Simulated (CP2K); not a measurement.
LiRh:

```xyz
2
Lattice="2.6523 0.0000 0.0000 -1.3262 2.2970 0.0000 0.0000 0.0000 4.3266" Properties=species:S:1:pos:R:3 pbc="T T T"
Rh    1.3262    0.7657    0.0000
Li    0.0000    0.0000    2.1633
```

The cell comes from a database or a generator and needn't be the stable form of this composition.

* Program: CP2K 2026.2
* Task: single point
* Functional: PBEsol
* Potentials or basis: POTENTIAL_UZH Rh GTH-PBE-q17, Li GTH-PBE-q3; TZVP-MOLOPT-PBE-GTH basis
* Density cutoff: 6123 eV
* k mesh: 11 × 11 × 6
* Occupations: fermi-dirac, width 0.05 eV
* Spin: no spin polarisation

On this cell: pressure -2.1 GPa; largest force under 0.003 eV/Å; band gap on the k mesh none (metal or under the smearing width).

The same run follows on a disturbed copy (atoms moved at random, drawn with an rms of 0.05 Å):

```xyz
2
Lattice="2.6523 0.0000 0.0000 -1.3262 2.2970 0.0000 0.0000 0.0000 4.3266" Properties=species:S:1:pos:R:3 pbc="T T T"
Rh    1.3768    0.7943   -0.0027
Li    0.0087   -0.0132    2.1273
```

What does the disturbed cell give?

The energy (extrapolated to zero smearing) moves by +1.9 meV/atom; pressure -2.0 GPa; largest force 0.152 eV/Å; band gap on the k mesh none (metal or under the smearing width).

Forces on the atoms (eV/Å):
```
Rh  -0.030 -0.033 -0.146
Li   0.030  0.033  0.146
```

Stress tensor (GPa, compression positive):
```
-3.32 -0.39  0.04
-0.39 -2.57  0.04
 0.04  0.04 -0.14
```

Caveats: the potentials were made for another functional, which shifts forces and pressure; the basis of atomic orbitals isn't converged, which shifts pressures, moduli and gaps.

Cost: of two timed runs behind this (PBEsol single point; inputs of 2 atoms), the shorter needed 99 s of wall time and the longer 2 min, on one thread of Arm Neoverse V2. Launch command: `OMP_NUM_THREADS=1 cp2k.psmp -i lirh_scf.inp -o lirh_scf.out`. The hosts were shared with other jobs, which can slow a run.
